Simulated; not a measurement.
# Be2H (doublet): one geometry, many settings at distance Be1–H3 = 1.449 Å

Aim: run Be2H (doublet) at one geometry under a spread of methods and options, and see what each costs and gives.

Method: the settings change from run to run; program: unnamed code, Gaussian basis.

16 further runs of the same task are left out: 3 for a known fault of the program, 10 that didn't finish, 3 set aside as unsound or not needed. Runs told in other sessions of the task aren't counted.

### 1 The system

The geometry derives from a PBE0/def2-TZVP stationary point (not a proven minimum). One bond is set to the value named and the two fragments are kept rigid.

3 atoms, charge 0, spin multiplicity 2.

Atoms are counted from 1 here; the program's logs count them from 0.

Bond lengths: Be1–H3 1.449 Å.

As a file:

```xyz
3
charge 0, multiplicity 2
Be    0.00000    0.00000    0.23310
Be    0.00000    0.00000   -1.91519
H     0.00000    0.00000    1.68210
```

### 2 NEVPT4(SD)(1,6)/cc-pVDZ

in.yaml

```yaml
crystal:
  periodic: [false, false, false]
  atoms:
    - {symbol: Be, position_ang: [0.000000, 0.000000, 0.233096]}
    - {symbol: Be, position_ang: [0.000000, 0.000000, -1.915193]}
    - {symbol: H, position_ang: [0.000000, 0.000000, 1.682096]}
basis:
  gaussian: {orbitals: cc-pVDZ}
magnetization: {spin_polarized: false, initial_magnetization: 1}
correlation: {method: fic_nevpt4_sd, electrons: outside_noble_gas, active_space: {window: {electrons: 1, orbitals: 6}}}
```

Command:

```sh
> dft run in.yaml --threads 1 --pin off --events-out ev --progress --plain --max-ram 2393MiB
```

What it wrote:

```text
Functional definition: HF
  name "HF"
  cite "Fock, Z. Phys. 61, 126 (1930) doi:10.1007/BF01340294"
  parent pbe
  exchange = exact_x
  correlation = 0
302 factors; integrals over basis functions are off by at most 1.3e-3 eV
mean field evaluation 1: about -808.3936 eV, gradient 7.7e0 eV
mean field evaluation 2: about -808.4374 eV, gradient 7.9e0 eV
mean field evaluation 4: about -809.8330 eV, gradient 1.2e0 eV
mean field evaluation 8: about -809.8774 eV, gradient 3.7e-4 eV
mean field evaluation 16: about -809.8760 eV, gradient 2.7e-1 eV
mean field evaluation 32: about -809.8661 eV, gradient 5.7e-1 eV
mean field -809.87737123 eV, -29.7624444380 hartree, gradient 2.1e-6 eV, S^2 0.750000; 4 other end points of the search recorded, 0 dependent functions left out
reference -809.87737123 eV, -29.7624444380 hartree; 5, 4 occupied and 28, 29 virtual orbitals, 302 factors
state -809.87737123 eV, -29.7624444380 hartree
state -809.87737123 eV, -29.7624444380 hartree; corrected -812.00068862 eV, -29.8404749129 hartree
WARN: 5 active orbitals are nearly empty or full. The corrections depend on them more than the energy does, and are more stable in an active space without them
Total energy: -812.00068862 eV, -29.8404749129 hartree
```

Run time: 0.78 s. Hardware: 1 thread of Arm Neoverse V1, shared host.

From the report: 2 determinants; active occupations 1.00, 0.00, 0.00, 0.00, 0.00, 0.00. The report marks this result as in doubt.

### 3 NEVPT2(5,6)/cc-pVDZ

in.yaml, as its differences from that of step 2:

```diff
@@ -9,2 +9,3 @@
 magnetization: {spin_polarized: false, initial_magnetization: 1}
-correlation: {method: fic_nevpt4_sd, electrons: outside_noble_gas, active_space: {window: {electrons: 1, orbitals: 6}}}
+correlation: {method: sc_nevpt2, electrons: outside_noble_gas, active_space: {window: {electrons: 5, orbitals: 6}}}
+scf: {lower_state_search: full}
```

The command is unchanged.

What it wrote:

```text
Functional definition: HF
  name "HF"
  cite "Fock, Z. Phys. 61, 126 (1930) doi:10.1007/BF01340294"
  parent pbe
  exchange = exact_x
  correlation = 0
302 factors; integrals over basis functions are off by at most 1.3e-3 eV
mean field evaluation 1: about -808.3936 eV, gradient 7.7e0 eV
mean field evaluation 2: about -808.4374 eV, gradient 7.9e0 eV
mean field evaluation 4: about -809.8330 eV, gradient 1.2e0 eV
mean field evaluation 8: about -809.8774 eV, gradient 3.7e-4 eV
mean field evaluation 16: about -809.8760 eV, gradient 2.7e-1 eV
mean field evaluation 32: about -809.8661 eV, gradient 5.7e-1 eV
mean field -809.87737123 eV, -29.7624444380 hartree, gradient 2.1e-6 eV, S^2 0.750000; 4 other end points of the search recorded, 0 dependent functions left out
reference -809.87737123 eV, -29.7624444380 hartree; 5, 4 occupied and 28, 29 virtual orbitals, 302 factors
state -810.87534853 eV, -29.7991194273 hartree
state -810.87534853 eV, -29.7991194273 hartree; corrected -811.57586884 eV, -29.8248630740 hartree
Total energy: -811.57586884 eV, -29.8248630740 hartree
```

Run time: 0.66 s. Hardware: 1 thread of Arm Neoverse V1, shared host.

From the report: 76 determinants; active occupations 1.98, 1.92, 1.00, 0.04, 0.04, 0.02.

### 4 CCSDT(Q) on UHF/cc-pVDZ

in.yaml

```yaml
crystal:
  periodic: [false, false, false]
  atoms:
    - {symbol: Be, position_ang: [0.000000, 0.000000, 0.233096]}
    - {symbol: Be, position_ang: [0.000000, 0.000000, -1.915193]}
    - {symbol: H, position_ang: [0.000000, 0.000000, 1.682096]}
basis:
  gaussian: {orbitals: cc-pVDZ}
magnetization: {spin_polarized: true, initial_magnetization: 1}
correlation: {method: ccsdt_q, electrons: outside_noble_gas}
accuracy: high
output: {forces: true}
```

Same command.

What it wrote:

```text
Functional definition: HF
  name "HF"
  cite "Fock, Z. Phys. 61, 126 (1930) doi:10.1007/BF01340294"
  parent pbe
  exchange = exact_x
  correlation = 0
633 factors; integrals over basis functions are off by at most 2.6e-9 eV
mean field evaluation 1: about -808.3417 eV, gradient 6.8e0 eV
mean field evaluation 2: about -808.3843 eV, gradient 6.9e0 eV
mean field evaluation 4: about -809.8204 eV, gradient 1.3e0 eV
mean field evaluation 8: about -809.9032 eV, gradient 3.9e-3 eV
mean field evaluation 16: about -808.3417 eV, gradient 6.8e0 eV
mean field evaluation 32: about -809.7616 eV, gradient 1.2e0 eV
mean field evaluation 64: about -808.6390 eV, gradient 8.3e-3 eV
mean field evaluation 96: about -809.9031 eV, gradient 2.6e-2 eV
mean field -809.90317159 eV, -29.7633925838 hartree, gradient 2.5e-8 eV, S^2 0.755751; 6 other end points of the search recorded, 0 dependent functions left out
determinant -809.90317159 eV, -29.7633925838 hartree, with singles and doubles -812.08996593 eV, -29.8437557935 hartree
determinant -808.63896138 eV, -29.7169337156 hartree, with singles and doubles -810.90212276 eV, -29.8001033622 hartree
2 core orbitals not correlated: weight in the atoms' cores, before any rotation towards them, 1.000 or more for the frozen orbitals, at most 0.000 for the correlated occupied ones
reference -809.90317159 eV, -29.7633925838 hartree; 3, 2 occupied and 28, 29 virtual orbitals, 633 factors
second order -1.52101263 eV of doubles, -0.00000000 eV of singles
cycle   1  -1.92465918 eV  change   -4.0e-1 eV  update   6.6e-2
cycle   2  -2.17724091 eV  change   -2.5e-1 eV  update   3.3e-2
cycle   3  -2.20089127 eV  change   -2.4e-2 eV  update   1.2e-2
cycle   4  -2.20832764 eV  change   -7.4e-3 eV  update   5.3e-3
cycle   5  -2.20855094 eV  change   -2.2e-4 eV  update   2.7e-3
cycle   6  -2.20838201 eV  change    1.7e-4 eV  update   1.1e-3
cycle   7  -2.20894456 eV  change   -5.6e-4 eV  update   5.1e-4
cycle   8  -2.20923495 eV  change   -2.9e-4 eV  update   2.3e-4
cycle   9  -2.20910622 eV  change    1.3e-4 eV  update   1.0e-4
cycle  10  -2.20910100 eV  change    5.2e-6 eV  update   4.6e-5
cycle  11  -2.20910503 eV  change   -4.0e-6 eV  update   2.1e-5
cycle  12  -2.20911140 eV  change   -6.4e-6 eV  update   7.2e-6
cycle  13  -2.20911184 eV  change   -4.4e-7 eV  update   3.1e-6
cycle  14  -2.20910949 eV  change    2.3e-6 eV  update   1.3e-6
cycle  15  -2.20910911 eV  change    3.8e-7 eV  update   5.1e-7
cycle  16  -2.20910919 eV  change   -8.3e-8 eV  update   2.4e-7
cycle  17  -2.20910935 eV  change   -1.6e-7 eV  update   1.1e-7
cycle  18  -2.20910938 eV  change   -3.3e-8 eV  update   5.5e-8
cycle  19  -2.20910939 eV  change   -8.9e-9 eV  update   3.0e-8
cycle  20  -2.20910938 eV  change    1.3e-8 eV  update   2.0e-8
cycle  21  -2.20910937 eV  change    7.0e-9 eV  update   1.9e-8
cycle  22  -2.20910937 eV  change    4.8e-9 eV  update   8.2e-9
cycle  23  -2.20910936 eV  change    4.0e-9 eV  update   3.8e-9
cycle  24  -2.20910936 eV  change    2.0e-9 eV  update   1.5e-9
cycle  25  -2.20910936 eV  change   5.7e-10 eV  update  6.7e-10
cycle  26  -2.20910936 eV  change   1.2e-10 eV  update  2.7e-10
perturbative correction -0.00123512 eV, -0.0000453898 hartree
the calculation of the forces begins
Total energy: -812.11351607 eV, -29.8446212453 hartree
Atom 0 at     0.000000     0.000000     0.233096 Å, force    -0.000000     0.000000     1.216057 eV/Å
Atom 1 at     0.000000     0.000000    -1.915193 Å, force     0.000000    -0.000000    -0.047313 eV/Å
Atom 2 at     0.000000     0.000000     1.682096 Å, force     0.000000    -0.000000    -1.168743 eV/Å
Dipole moment:    -0.000000     0.000000    -0.010610 e Å
```

Run time: 29 s. Hardware: 1 thread of Arm Neoverse V1, shared host; peak memory 0.53 GiB.

From the report: ⟨S²⟩ of the determinant 0.756 (pure doublet: 0.75); correlation -2.2103 eV; T1 0.020; largest double amplitude 0.07.

### 5 CCSDTQ/STO-3G

in.yaml, as its differences from that of step 4:

```diff
@@ -7,6 +7,7 @@
 basis:
-  gaussian: {orbitals: cc-pVDZ}
+  gaussian: {orbitals: STO-3G}
 magnetization: {spin_polarized: true, initial_magnetization: 1}
-correlation: {method: ccsdt_q, electrons: outside_noble_gas}
-accuracy: high
+hamiltonian: {xc: {name: r2SCAN}}
+correlation: {method: ccsdtq, electrons: all}
+scf: {lower_state_search: full}
 output: {forces: true}
```

Same command.

What it wrote:

```text
Functional definition: r2SCAN
  name "r2SCAN"
  cite "Furness, Kaplan, Ning, Perdew & Sun, J. Phys. Chem. Lett. 11, 8208 (2020) doi:10.1021/acs.jpclett.0c02405"
  cite "Furness, Kaplan, Ning, Perdew & Sun, J. Phys. Chem. Lett. 11, 9248 (2020) doi:10.1021/acs.jpclett.0c03077"
  parent r2scan
  parameter k0 = 0.174
  parameter k1 = 0.065
  parameter a1 = 4.9479
  exchange = r2scan_x(k0 = k0, k1 = k1, a1 = a1)
  correlation = r2scan_c
163 factors; integrals over basis functions are off by at most 1.0e-7 eV
mean field evaluation 1: about -803.2905 eV, gradient 3.3e0 eV
mean field evaluation 2: about -803.2489 eV, gradient 3.3e0 eV
mean field evaluation 4: about -803.4160 eV, gradient 2.1e-1 eV
mean field evaluation 8: about -803.4164 eV, gradient 1.7e-3 eV
mean field evaluation 16: about -801.7439 eV, gradient 4.5e0 eV
mean field evaluation 32: about -801.7440 eV, gradient 4.5e0 eV
mean field -803.41644190 eV, -29.5250096647 hartree, gradient 8.3e-7 eV, S^2 0.753326; 6 other end points of the search recorded, 0 dependent functions left out
reference -798.52306221 eV, -29.3451812779 hartree; 5, 4 occupied and 6, 7 virtual orbitals, 163 factors
second order -0.84089489 eV of doubles, -0.04130161 eV of singles
cycle   1  -1.17829676 eV  change   -3.0e-1 eV  update   5.9e-2
cycle   2  -1.38871560 eV  change   -2.1e-1 eV  update   3.1e-2
cycle   3  -1.42076666 eV  change   -3.2e-2 eV  update   1.3e-2
cycle   4  -1.43241365 eV  change   -1.2e-2 eV  update   4.9e-3
cycle   5  -1.43207251 eV  change    3.4e-4 eV  update   2.0e-3
cycle   6  -1.43183528 eV  change    2.4e-4 eV  update   9.3e-4
cycle   7  -1.43245040 eV  change   -6.2e-4 eV  update   4.0e-4
cycle   8  -1.43254540 eV  change   -9.5e-5 eV  update   2.0e-4
cycle   9  -1.43241354 eV  change    1.3e-4 eV  update   8.6e-5
cycle  10  -1.43247454 eV  change   -6.1e-5 eV  update   3.7e-5
cycle  11  -1.43247908 eV  change   -4.5e-6 eV  update   1.7e-5
cycle  12  -1.43247970 eV  change   -6.2e-7 eV  update   8.1e-6
cycle  13  -1.43247605 eV  change    3.7e-6 eV  update   6.2e-6
cycle  14  -1.43247675 eV  change   -7.0e-7 eV  update   2.8e-6
cycle  15  -1.43247710 eV  change   -3.5e-7 eV  update   1.7e-6
cycle  16  -1.43247709 eV  change    5.2e-9 eV  update   3.3e-7
the calculation of the forces begins
Total energy: -799.95553930 eV, -29.3978238399 hartree
Atom 0 at     0.000000     0.000000     0.233096 Å, force     0.000000    -0.000000     1.735660 eV/Å
Atom 1 at     0.000000     0.000000    -1.915193 Å, force    -0.000000    -0.000000     0.130033 eV/Å
Atom 2 at     0.000000     0.000000     1.682096 Å, force     0.000000     0.000000    -1.865694 eV/Å
Dipole moment:     0.000000    -0.000000    -0.095426 e Å
```

It took 78 s on 1 thread of Arm Neoverse V1, shared host; peak memory 0.62 GiB.

From the report: ⟨S²⟩ of the determinant 0.753 (pure doublet: 0.75); correlation -1.4325 eV; T1 0.006; largest double amplitude 0.09. The orbitals are Kohn-Sham ones, so correlation energy and T1 don't compare with those on Hartree-Fock orbitals.

### 6 All runs side by side

Where basis and cores are those of an earlier FCI/cc-pVDZ run (-812.1141 eV), and the records show the same count of frozen orbitals and kind of state, the miss against it is given; a blank cell means that this couldn't be shown. † marks a result that the program doubts.

```csv
level,correlated,functions,energy (eV),from FCI (meV),time
"NEVPT4(SD)(1,6)/cc-pVDZ †",outside noble gas,33,-812.0007,113.4,0.78 s
"NEVPT2(5,6)/cc-pVDZ",outside noble gas,33,-811.5759,538.2,0.66 s
CCSDT(Q) on UHF/cc-pVDZ,outside noble gas,33,-812.1135,0.6,29 s
CCSDTQ/STO-3G (on r2SCAN orbitals),all,11,-799.9555,,78 s
```

### 7 Results

| quantity | value |
| --- | --- |
| runs | 4 |
| quickest | NEVPT2(5,6)/cc-pVDZ, 0.66 s |
| slowest | CCSDTQ/STO-3G (on r2SCAN orbitals), 78 s |

In words: Total energies in different bases, with other cores or another treatment of relativity can't be set against each other. CCSDTQ/STO-3G (on r2SCAN orbitals) took 118 times as long as NEVPT2(5,6)/cc-pVDZ; the jobs differ in more than the method. Among the correlated runs with a miss given, it spans +1 to +538 meV.
